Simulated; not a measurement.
# The series with 17 electrons, Cl to Ts¹⁰⁰⁺

Aim: how levels and radii change as the nucleus grows at a fixed number of electrons, all in [Ne] 3s2 3p5.

The numbers are computed with a radial shooting solver on a logarithmic mesh, Libxc functionals (Dirac Kohn-Sham, PBEsol, spin-unpolarised, spherical densities, finite nucleus; open shells fill j = l - 1/2 first), except any that are marked as measured or tabulated.

## (1) What is computed

- electrons: 17
- ions: Cl, Ti⁵⁺, Co¹⁰⁺, Ge¹⁵⁺, Rb²⁰⁺, Mo²⁵⁺, Ag³⁰⁺, Te³⁵⁺, La⁴⁰⁺, Sm⁴⁵⁺, Ho⁵⁰⁺, Hf⁵⁵⁺, Ir⁶⁰⁺, Pb⁶⁵⁺, Fr⁷⁰⁺, U⁷⁵⁺, Bk⁸⁰⁺, No⁸⁵⁺, Bh⁹⁰⁺, Cn⁹⁵⁺, Ts¹⁰⁰⁺
- configuration: [Ne] 3s2 3p5

In the logs a row gives level, spin channel, occupation and eigenvalue; Etot, Ekin, Encl (electron-nucleus), Eh (Hartree) and Exc are energies, all in hartree; err is the last residual, it the number of iterations.

## (2) Cl

Settings of this run:

```text
Z 17
configuration [Ne] 3s2 3p5
relativity Dirac
functional pbe_sol,pbe_sol
spin unpolarised
j_filling energy
nucleus finite rms 3.3654 fm
c 137.035999084
```

The log of the run:

```text
1s1/2   1   2.0000        -100.93221675
2s1/2   1   2.0000          -9.26605292
2p1/2   1   2.0000          -7.07421412
2p3/2   1   4.0000          -7.01197935
3s1/2   1   2.0000          -0.75738895
3p1/2   1   2.0000          -0.31743577
3p3/2   1   3.0000          -0.31286807
Etot -460.7433091821748
Ekin 463.06151319302245
Encl -1099.8686583678543
Eh 203.42982370767146
Exc -27.365987715014327
err 5.836171649008632e-10
it 13
```

The top filled level is 3p3/2, -8.514 eV.

From the orbitals of this run (lengths in bohr):

```csv
level,occupation,energy (eV),<r>,outermost maximum (interpolated),90 % within,nodes
1s1/2,2,-2746.5,0.09106,0.0595,0.163,0
2s1/2,2,-252.14,0.4447,0.362,0.696,1
2p1/2,2,-192.50,0.4057,0.301,0.674,0
2p3/2,4,-190.81,0.4080,0.302,0.678,0
3s1/2,2,-20.610,1.537,1.28,2.34,2
3p1/2,2,-8.638,1.837,1.43,2.92,1
3p3/2,3,-8.514,1.847,1.43,2.93,1
```

Radial density 4πr²ρ:

```csv
r (bohr),4πr²ρ (e/bohr)
0.00333,0.4190
0.00481,0.8270
0.00694,1.596
0.0100,2.983
0.0145,5.322
0.0208,8.792
0.0300,13.37
0.0434,17.77
0.0627,19.65
0.0905,17.44
0.130,13.84
0.187,14.37
0.271,18.68
0.391,17.55
0.566,9.112
0.811,3.877
1.17,4.390
1.69,3.950
2.44,1.688
3.53,0.3393
5.06,0.03156
```

## (3) Ti⁵⁺

Settings of this run:

```text
Z 22
configuration [Ne] 3s2 3p5 4s0 3d0
relativity Dirac
functional pbe_sol,pbe_sol
spin unpolarised
j_filling energy
nucleus finite rms 3.5921 fm
c 137.035999084
```

The log of the run:

```text
1s1/2   1   2.0000        -181.67428073
2s1/2   1   2.0000         -22.69404770
2p1/2   1   2.0000         -19.44727946
2p3/2   1   4.0000         -19.23513433
3s1/2   1   2.0000          -4.96037205
3p1/2   1   2.0000          -4.06779203
3p3/2   1   3.0000          -4.03879273
4s1/2   1   0.0000          -1.81087336
3d3/2   1   0.0000          -2.66236721
3d5/2   1   0.0000          -2.65909379
Etot -845.6103869861308
Ekin 853.9757734466582
Encl -1963.6426087918767
Eh 302.7559811161308
Exc -38.69953275704317
err 8.5007124237931e-10
it 13
```

Highest occupied level: 3p3/2 at -109.90 eV.

## (4) Co¹⁰⁺

Settings of this run:

```text
Z 27
configuration [Ne] 3s2 3p5 4s0 3d0
relativity Dirac
functional pbe_sol,pbe_sol
spin unpolarised
j_filling energy
nucleus finite rms 3.7875 fm
c 137.035999084
```

The log of the run:

```text
1s1/2   1   2.0000        -288.41672248
2s1/2   1   2.0000         -42.78623065
2p1/2   1   2.0000         -38.44216301
2p3/2   1   4.0000         -37.89624732
3s1/2   1   2.0000         -12.14068572
3p1/2   1   2.0000         -10.78564662
3p3/2   1   3.0000         -10.69109188
4s1/2   1   0.0000          -5.33097984
3d3/2   1   0.0000          -8.55675191
3d5/2   1   0.0000          -8.54137546
Etot -1353.7075301903717
Ekin 1375.0648694250349
Encl -3079.0788327051114
Eh 400.3113724556249
Exc -50.00493936592015
err 9.4510446199477e-10
it 13
```

Highest occupied level: 3p3/2 at -290.92 eV.

## (5) Ge¹⁵⁺

Settings of this run:

```text
Z 32
configuration [Ne] 3s2 3p5 4s0 3d0
relativity Dirac
functional pbe_sol,pbe_sol
spin unpolarised
j_filling energy
nucleus finite rms 4.0742 fm
c 137.035999084
```

The log of the run:

```text
1s1/2   1   2.0000        -421.52419088
2s1/2   1   2.0000         -69.53114177
2p1/2   1   2.0000         -64.05208988
2p3/2   1   4.0000         -62.87315466
3s1/2   1   2.0000         -22.23523063
3p1/2   1   2.0000         -20.40830694
3p3/2   1   3.0000         -20.17671753
4s1/2   1   0.0000         -10.48701223
3d3/2   1   0.0000         -17.31415217
3d5/2   1   0.0000         -17.26987449
Etot -1986.6979231516668
Ekin 2032.1473592074315
Encl -4455.556125141886
Eh 498.1235632540438
Exc -61.41272047125661
err 6.3042003418813264e-09
it 13
```

The top filled level is 3p3/2, -549.04 eV.

## (6) Rb²⁰⁺

Settings of this run:

```text
Z 37
configuration [Ne] 3s2 3p5 4s0 3d0
relativity Dirac
functional pbe_sol,pbe_sol
spin unpolarised
j_filling energy
nucleus finite rms 4.2036 fm
c 137.035999084
```

The log of the run:

```text
1s1/2   1   2.0000        -581.57820412
2s1/2   1   2.0000        -103.06693291
2p1/2   1   2.0000         -96.41198999
2p3/2   1   4.0000         -94.15217353
3s1/2   1   2.0000         -35.27563603
3p1/2   1   2.0000         -32.96485390
3p3/2   1   3.0000         -32.48477648
4s1/2   1   0.0000         -17.28227732
3d3/2   1   0.0000         -28.90236479
3d5/2   1   0.0000         -28.80185857
Etot -2746.962708377044
Ekin 2833.0649863912954
Encl -6103.89423256417
Eh 596.8475887978736
Exc -72.98105100204253
err 3.706434134217486e-09
it 14
```

3p3/2 is the highest filled level (-883.96 eV).

## (7) Mo²⁵⁺

Settings of this run:

```text
Z 42
configuration [Ne] 3s2 3p5 4s0 3d0
relativity Dirac
functional pbe_sol,pbe_sol
spin unpolarised
j_filling energy
nucleus finite rms 4.4091 fm
c 137.035999084
```

The log of the run:

```text
1s1/2   1   2.0000        -769.31837542
2s1/2   1   2.0000        -143.59784313
2p1/2   1   2.0000        -135.71997303
2p3/2   1   4.0000        -131.74524340
3s1/2   1   2.0000         -51.32304715
3p1/2   1   2.0000         -48.51358998
3p3/2   1   3.0000         -47.62278251
4s1/2   1   0.0000         -25.73921676
3d3/2   1   0.0000         -43.32076032
3d5/2   1   0.0000         -43.12358007
Etot -3637.499633802796
Ekin 3787.8064814927166
Encl -8037.450571920034
Eh 696.902195340951
Exc -84.75773871642919
err 5.907543037076839e-09
it 13
```

3p3/2 is the highest filled level (-1295.9 eV).

## (8) Ag³⁰⁺

Settings of this run:

```text
Z 47
configuration [Ne] 3s2 3p5 4s0 3d0
relativity Dirac
functional pbe_sol,pbe_sol
spin unpolarised
j_filling energy
nucleus finite rms 4.5454 fm
c 137.035999084
```

The log of the run:

```text
1s1/2   1   2.0000        -985.65262801
2s1/2   1   2.0000        -191.38559178
2p1/2   1   2.0000        -182.22964485
2p3/2   1   4.0000        -175.67657540
3s1/2   1   2.0000         -70.45979569
3p1/2   1   2.0000         -67.13369147
3p3/2   1   3.0000         -65.60670875
4s1/2   1   0.0000         -35.89143731
3d3/2   1   0.0000         -60.58091042
3d5/2   1   0.0000         -60.23082570
Etot -4661.970990046725
Ekin 4908.910473963114
Encl -10272.740341406508
Eh 798.6494810395753
Exc -96.7906036429062
err 5.645937182433693e-09
it 13
```

Highest occupied level: 3p3/2 at -1785.2 eV.

## (9) Te³⁵⁺

Settings of this run:

```text
Z 52
configuration [Ne] 3s2 3p5 4s0 3d0
relativity Dirac
functional pbe_sol,pbe_sol
spin unpolarised
j_filling energy
nucleus finite rms 4.7423 fm
c 137.035999084
```

The log of the run:

```text
1s1/2   1   2.0000       -1231.67211492
2s1/2   1   2.0000        -246.75206795
2p1/2   1   2.0000        -236.25376438
2p3/2   1   4.0000        -225.97893940
3s1/2   1   2.0000         -92.78867953
3p1/2   1   2.0000         -88.92458662
3p3/2   1   3.0000         -86.45827611
4s1/2   1   0.0000         -47.78216055
3d3/2   1   0.0000         -80.70158361
3d5/2   1   0.0000         -80.12381911
Etot -5824.773074649064
Ekin 6211.949053506183
Encl -12830.039577610109
Eh 902.4485327503436
Exc -109.13108329548265
err 4.453319779445329e-09
it 13
```

Highest occupied level: 3p3/2 at -2352.6 eV.

## (10) La⁴⁰⁺

Settings of this run:

```text
Z 57
configuration [Ne] 3s2 3p5 4s0 3d0
relativity Dirac
functional pbe_sol,pbe_sol
spin unpolarised
j_filling energy
nucleus finite rms 4.855 fm
c 137.035999084
```

The log of the run:

```text
1s1/2   1   2.0000       -1508.68960992
2s1/2   1   2.0000        -310.08858969
2p1/2   1   2.0000        -298.17242867
2p3/2   1   4.0000        -282.69221792
3s1/2   1   2.0000        -118.43506379
3p1/2   1   2.0000        -114.00773537
3p3/2   1   3.0000        -110.20400200
4s1/2   1   0.0000         -61.46458039
3d3/2   1   0.0000        -103.70700831
3d5/2   1   0.0000        -102.80537364
Etot -7131.173117005996
Ekin 7716.354772317166
Encl -15734.373099227621
Eh 1008.6823767449439
Exc -121.83716684048471
err 3.431789552585392e-09
it 13
```

3p3/2 is the highest filled level (-2998.8 eV).

## (11) Sm⁴⁵⁺

Settings of this run:

```text
Z 62
configuration [Ne] 3s2 3p5 4s0 3d0
relativity Dirac
functional pbe_sol,pbe_sol
spin unpolarised
j_filling energy
nucleus finite rms 5.0819 fm
c 137.035999084
```

The log of the run:

```text
1s1/2   1   2.0000       -1818.25442174
2s1/2   1   2.0000        -381.86502086
2p1/2   1   2.0000        -368.44512785
2p3/2   1   4.0000        -345.86295783
3s1/2   1   2.0000        -147.54942881
3p1/2   1   2.0000        -142.52986360
3p3/2   1   3.0000        -136.87489737
4s1/2   1   0.0000         -77.00267549
3d3/2   1   0.0000        -129.62624106
3d5/2   1   0.0000        -128.28013095
Etot -8587.403874587277
Ekin 9446.147268676463
Encl -19016.348184692557
Eh 1117.7720119438081
Exc -134.97497051499028
err 2.8238655187755063e-09
it 13
```

3p3/2 is the highest filled level (-3724.6 eV).

## (12) Ho⁵⁰⁺

Settings of this run:

```text
Z 67
configuration [Ne] 3s2 3p5 4s0 3d0
relativity Dirac
functional pbe_sol,pbe_sol
spin unpolarised
j_filling energy
nucleus finite rms 5.2022 fm
c 137.035999084
```

The log of the run:

```text
1s1/2   1   2.0000       -2162.24469344
2s1/2   1   2.0000        -462.65121623
2p1/2   1   2.0000        -447.62687418
2p3/2   1   4.0000        -415.54375615
3s1/2   1   2.0000        -180.31324945
3p1/2   1   2.0000        -174.66749701
3p3/2   1   3.0000        -166.50627639
4s1/2   1   0.0000         -94.47338395
3d3/2   1   0.0000        -158.49283558
3d5/2   1   0.0000        -156.55408533
Etot -10200.962877590846
Ekin 11431.778843975884
Encl -22714.317780381643
Eh 1230.1993246377892
Exc -148.62326582287562
err 2.373520710510421e-09
it 13
```

The top filled level is 3p3/2, -4530.9 eV.

## (13) Hf⁵⁵⁺

Settings of this run:

```text
Z 72
configuration [Ne] 3s2 3p5 4s0 3d0
relativity Dirac
functional pbe_sol,pbe_sol
spin unpolarised
j_filling energy
nucleus finite rms 5.347 fm
c 137.035999084
```

The log of the run:

```text
1s1/2   1   2.0000       -2542.87501846
2s1/2   1   2.0000        -553.13120909
2p1/2   1   2.0000        -536.39023800
2p3/2   1   4.0000        -491.79338631
3s1/2   1   2.0000        -216.94326437
3p1/2   1   2.0000        -210.63319027
3p3/2   1   3.0000        -199.13784054
4s1/2   1   0.0000        -113.96822239
3d3/2   1   0.0000        -190.34484874
3d5/2   1   0.0000        -187.63442143
Etot -11980.732140151182
Ekin 13711.310788010716
Encl -26875.68567996985
Eh 1346.5178920994863
Exc -162.87514029153292
err 2.0343666562834683e-09
it 13
```

3p3/2 is the highest filled level (-5418.8 eV).

## (14) Ir⁶⁰⁺

Settings of this run:

```text
Z 77
configuration [Ne] 3s2 3p5 4s0 3d0
relativity Dirac
functional pbe_sol,pbe_sol
spin unpolarised
j_filling energy
nucleus finite rms 5.4032 fm
c 137.035999084
```

The log of the run:

```text
1s1/2   1   2.0000       -2962.85603139
2s1/2   1   2.0000        -654.14195554
2p1/2   1   2.0000        -635.55505354
2p3/2   1   4.0000        -574.67608017
3s1/2   1   2.0000        -257.70218841
3p1/2   1   2.0000        -250.68392815
3p3/2   1   3.0000        -234.81357803
4s1/2   1   0.0000        -135.59736492
3d3/2   1   0.0000        -225.22472480
3d5/2   1   0.0000        -221.52922097
Etot -13937.501716084285
Ekin 16334.023754653119
Encl -31561.067148299284
Eh 1467.387484299052
Exc -177.84580673717198
err 1.780393681315804e-09
it 13
```

3p3/2 is the highest filled level (-6389.6 eV).

## (15) Pb⁶⁵⁺

Settings of this run:

```text
Z 82
configuration [Ne] 3s2 3p5 4s0 3d0
relativity Dirac
functional pbe_sol,pbe_sol
spin unpolarised
j_filling energy
nucleus finite rms 5.5012 fm
c 137.035999084
```

The log of the run:

```text
1s1/2   1   2.0000       -3425.38847971
2s1/2   1   2.0000        -766.69506751
2p1/2   1   2.0000        -746.12920248
2p3/2   1   4.0000        -664.26188954
3s1/2   1   2.0000        -302.90517057
3p1/2   1   2.0000        -295.13252035
3p3/2   1   3.0000        -273.58198960
4s1/2   1   0.0000        -159.49207311
3d3/2   1   0.0000        -263.17950513
3d5/2   1   0.0000        -258.24746413
Etot -16084.135804816266
Ekin 19362.439790838398
Encl -36846.49020478848
Eh 1593.5900913907212
Exc -193.6754822569015
err 1.5879581220054976e-09
it 13
```

The top filled level is 3p3/2, -7444.5 eV.

## (16) Fr⁷⁰⁺

Settings of this run:

```text
Z 87
configuration [Ne] 3s2 3p5 4s0 3d0
relativity Dirac
functional pbe_sol,pbe_sol
spin unpolarised
j_filling energy
nucleus finite rms 5.6951 fm
c 137.035999084
```

The log of the run:

```text
1s1/2   1   2.0000       -3934.31581408
2s1/2   1   2.0000        -892.02688155
2p1/2   1   2.0000        -869.36525870
2p3/2   1   4.0000        -760.62613643
3s1/2   1   2.0000        -352.93364067
3p1/2   1   2.0000        -344.36326758
3p3/2   1   3.0000        -315.49609060
4s1/2   1   0.0000        -185.80988723
3d3/2   1   0.0000        -304.26085524
3d5/2   1   0.0000        -297.79884054
Etot -18436.189952373916
Ekin 22877.285495017175
Encl -42829.0104977773
Eh 1726.074463785756
Exc -210.53941339954656
err 1.4420197953509512e-09
it 13
```

3p3/2 is the highest filled level (-8585.1 eV).

## (17) U⁷⁵⁺

Settings of this run:

```text
Z 92
configuration [Ne] 3s2 3p5 4s0 3d0
relativity Dirac
functional pbe_sol,pbe_sol
spin unpolarised
j_filling energy
nucleus finite rms 5.8571 fm
c 137.035999084
```

The log of the run:

```text
1s1/2   1   2.0000       -4494.50563182
2s1/2   1   2.0000       -1031.69769542
2p1/2   1   2.0000       -1006.84373686
2p3/2   1   4.0000        -863.84768107
3s1/2   1   2.0000        -408.26237171
3p1/2   1   2.0000        -398.85479990
3p3/2   1   3.0000        -360.61309597
4s1/2   1   0.0000        -214.74483090
3d3/2   1   0.0000        -348.52482356
3d5/2   1   0.0000        -340.19330599
Etot -21013.211102595367
Ekin 26988.270663927848
Encl -49638.85491791177
Eh 1866.0419581451806
Exc -228.66880675662355
err 1.3418093032340114e-09
it 13
```

The top filled level is 3p3/2, -9812.8 eV.

## (18) Bk⁸⁰⁺

Settings of this run:

```text
Z 97
configuration [Ne] 3s2 3p5 4s0 3d0
relativity Dirac
functional pbe_sol,pbe_sol
spin unpolarised
j_filling energy
nucleus finite rms 5.8153 fm
c 137.035999084
```

The log of the run:

```text
1s1/2   1   2.0000       -5112.40591613
2s1/2   1   2.0000       -1187.74658111
2p1/2   1   2.0000       -1160.60062936
2p3/2   1   4.0000        -974.00633231
3s1/2   1   2.0000        -469.50161282
3p1/2   1   2.0000        -459.21478837
3p3/2   1   3.0000        -408.99386862
4s1/2   1   0.0000        -246.54325446
3d3/2   1   0.0000        -396.03141356
3d5/2   1   0.0000        -385.44048383
Etot -23840.678394086666
Ekin 31852.500314174336
Encl -57459.871909011534
Eh 2015.0772856355002
Exc -248.38408488497006
err 1.288559289342968e-09
it 13
```

The top filled level is 3p3/2, -11129.3 eV.

## (19) No⁸⁵⁺

Settings of this run:

```text
Z 102
configuration [Ne] 3s2 3p5 4s0 3d0
relativity Dirac
functional pbe_sol,pbe_sol
spin unpolarised
j_filling energy
nucleus finite rms 5.8989 fm
c 137.035999084
```

The log of the run:

```text
1s1/2   1   2.0000       -5794.92426467
2s1/2   1   2.0000       -1362.56443208
2p1/2   1   2.0000       -1333.28994169
2p3/2   1   4.0000       -1091.18952437
3s1/2   1   2.0000        -537.36223888
3p1/2   1   2.0000        -526.22145526
3p3/2   1   3.0000        -460.70504913
4s1/2   1   0.0000        -281.48936182
3d3/2   1   0.0000        -446.84661220
3d5/2   1   0.0000        -433.55128093
Etot -26947.808919226914
Ekin 37661.48274781412
Encl -66514.2952690372
Eh 2175.073210900387
Exc -270.0696089042211
err 1.2772919339163836e-09
it 13
```

Highest occupied level: 3p3/2 at -12536.4 eV.

## (20) Bh⁹⁰⁺

Settings of this run:

```text
Z 107
configuration [Ne] 3s2 3p5 4s0 3d0
relativity Dirac
functional pbe_sol,pbe_sol
spin unpolarised
j_filling energy
nucleus finite rms 5.9733 fm
c 137.035999084
```

The log of the run:

```text
1s1/2   1   2.0000       -6551.84916365
2s1/2   1   2.0000       -1559.41559830
2p1/2   1   2.0000       -1528.49283227
2p3/2   1   4.0000       -1215.47963353
3s1/2   1   2.0000        -612.79470991
3p1/2   1   2.0000        -600.90499698
3p3/2   1   3.0000        -515.81567957
4s1/2   1   0.0000        -319.95755401
3d3/2   1   0.0000        -501.03946386
3d5/2   1   0.0000        -484.53504056
Etot -30374.872367556025
Ekin 44705.337464585435
Encl -77134.60649728311
Eh 2348.6927737969263
Exc -294.2961086552781
err 1.3214711095154347e-09
it 13
```

Highest occupied level: 3p3/2 at -14036.1 eV.

## (21) Cn⁹⁵⁺

Settings of this run:

```text
Z 112
configuration [Ne] 3s2 3p5 4s0 3d0
relativity Dirac
functional pbe_sol,pbe_sol
spin unpolarised
j_filling energy
nucleus finite rms 6.0716 fm
c 137.035999084
```

The log of the run:

```text
1s1/2   1   2.0000       -7395.09958545
2s1/2   1   2.0000       -1782.43686435
2p1/2   1   2.0000       -1751.15065409
2p3/2   1   4.0000       -1346.95918384
3s1/2   1   2.0000        -696.98418887
3p1/2   1   2.0000        -684.65338793
3p3/2   1   3.0000        -574.39898057
4s1/2   1   0.0000        -362.40781120
3d3/2   1   0.0000        -558.68385793
3d5/2   1   0.0000        -538.40100095
Etot -34172.87045318683
Ekin 53382.37161061265
Encl -89772.86755718841
Eh 2539.4649688025725
Exc -321.8394754136482
err 1.4389403172117958e-09
it 13
```

The top filled level is 3p3/2, -15630.2 eV.

## (22) Ts¹⁰⁰⁺

Settings of this run:

```text
Z 117
configuration [Ne] 3s2 3p5 4s0 3d0
relativity Dirac
functional pbe_sol,pbe_sol
spin unpolarised
j_filling energy
nucleus finite rms 6.1289 fm
c 137.035999084
```

The log of the run:

```text
1s1/2   1   2.0000       -8341.14507850
2s1/2   1   2.0000       -2037.29581946
2p1/2   1   2.0000       -2008.37251366
2p3/2   1   4.0000       -1485.69934989
3s1/2   1   2.0000        -791.51914384
3p1/2   1   2.0000        -779.40814474
3p3/2   1   3.0000        -636.52937828
4s1/2   1   0.0000        -409.44629171
3d3/2   1   0.0000        -619.85610396
3d5/2   1   0.0000        -595.15611088
Etot -38412.63311961338
Ekin 64300.04373625994
Encl -105111.29456238056
Eh 2752.4856558094525
Exc -353.8679493022224
err 1.6612751955203912e-09
it 13
```

Highest occupied level: 3p3/2 at -17320.8 eV.

## (23) Results

```
   ion  E (hartree)  ε(2p1/2) (eV)  ε(2p3/2) (eV)  ε(3s1/2) (eV)  ε(3p1/2) (eV)  ε(3p3/2) (eV)  <r>(3p3/2) (bohr)
    Cl   -460.74331        -192.50        -190.81        -20.610         -8.638         -8.514              1.847
  Ti⁵⁺   -845.61039        -529.19        -523.41        -134.98        -110.69        -109.90             0.9969
 Co¹⁰⁺  -1353.70753        -1046.1        -1031.2        -330.36        -293.49        -290.92             0.7016
 Ge¹⁵⁺  -1986.69792        -1742.9        -1710.9        -605.05        -555.34        -549.04             0.5438
 Rb²⁰⁺  -2746.96271        -2623.5        -2562.0        -959.90        -897.02        -883.96             0.4444
 Mo²⁵⁺  -3637.49963        -3693.1        -3585.0        -1396.6        -1320.1        -1295.9             0.3758
 Ag³⁰⁺  -4661.97099        -4958.7        -4780.4        -1917.3        -1826.8        -1785.2             0.3254
 Te³⁵⁺  -5824.77307        -6428.8        -6149.2        -2524.9        -2419.8        -2352.6             0.2868
 La⁴⁰⁺   -7131.1731        -8113.7        -7692.4        -3222.8        -3102.3        -2998.8             0.2562
 Sm⁴⁵⁺   -8587.4039       -10025.9        -9411.4        -4015.0        -3878.4        -3724.6             0.2313
 Ho⁵⁰⁺  -10200.9629       -12180.5       -11307.5        -4906.6        -4752.9        -4530.9             0.2107
 Hf⁵⁵⁺  -11980.7321       -14595.9       -13382.4        -5903.3        -5731.6        -5418.8             0.1933
 Ir⁶⁰⁺  -13937.5017       -17294.3       -15637.7        -7012.4        -6821.5        -6389.6             0.1784
 Pb⁶⁵⁺  -16084.1358         -20303       -18075.5        -8242.5        -8031.0        -7444.5             0.1655
 Fr⁷⁰⁺  -18436.1900         -23657         -20698        -9603.8        -9370.6        -8585.1             0.1542
  U⁷⁵⁺  -21013.2111         -27398         -23506       -11109.4       -10853.4        -9812.8             0.1442
 Bk⁸⁰⁺  -23840.6784         -31582         -26504       -12775.8       -12495.9       -11129.3             0.1354
 No⁸⁵⁺  -26947.8089         -36281         -29693       -14622.4       -14319.2       -12536.4             0.1274
 Bh⁹⁰⁺  -30374.8724         -41592         -33075       -16675.0       -16351.5       -14036.1             0.1202
 Cn⁹⁵⁺  -34172.8705         -47651         -36653       -18965.9       -18630.4       -15630.2             0.1137
Ts¹⁰⁰⁺  -38412.6331         -54651         -40428         -21538         -21209       -17320.8             0.1077
```

In words: Between Cl and Ts¹⁰⁰⁺, 3p3/2 binds 2034 times more strongly and its mean radius falls by a factor 17.1. The order of these tabulated levels, which need not hold every outer shell, does not change along the series. The configuration is held, so it need not be the ground state of every ion.

Timing: 21 timed runs behind this took 0.05 to 0.06 s of wall time each (median 0.05 s), on one thread (processor not recorded).
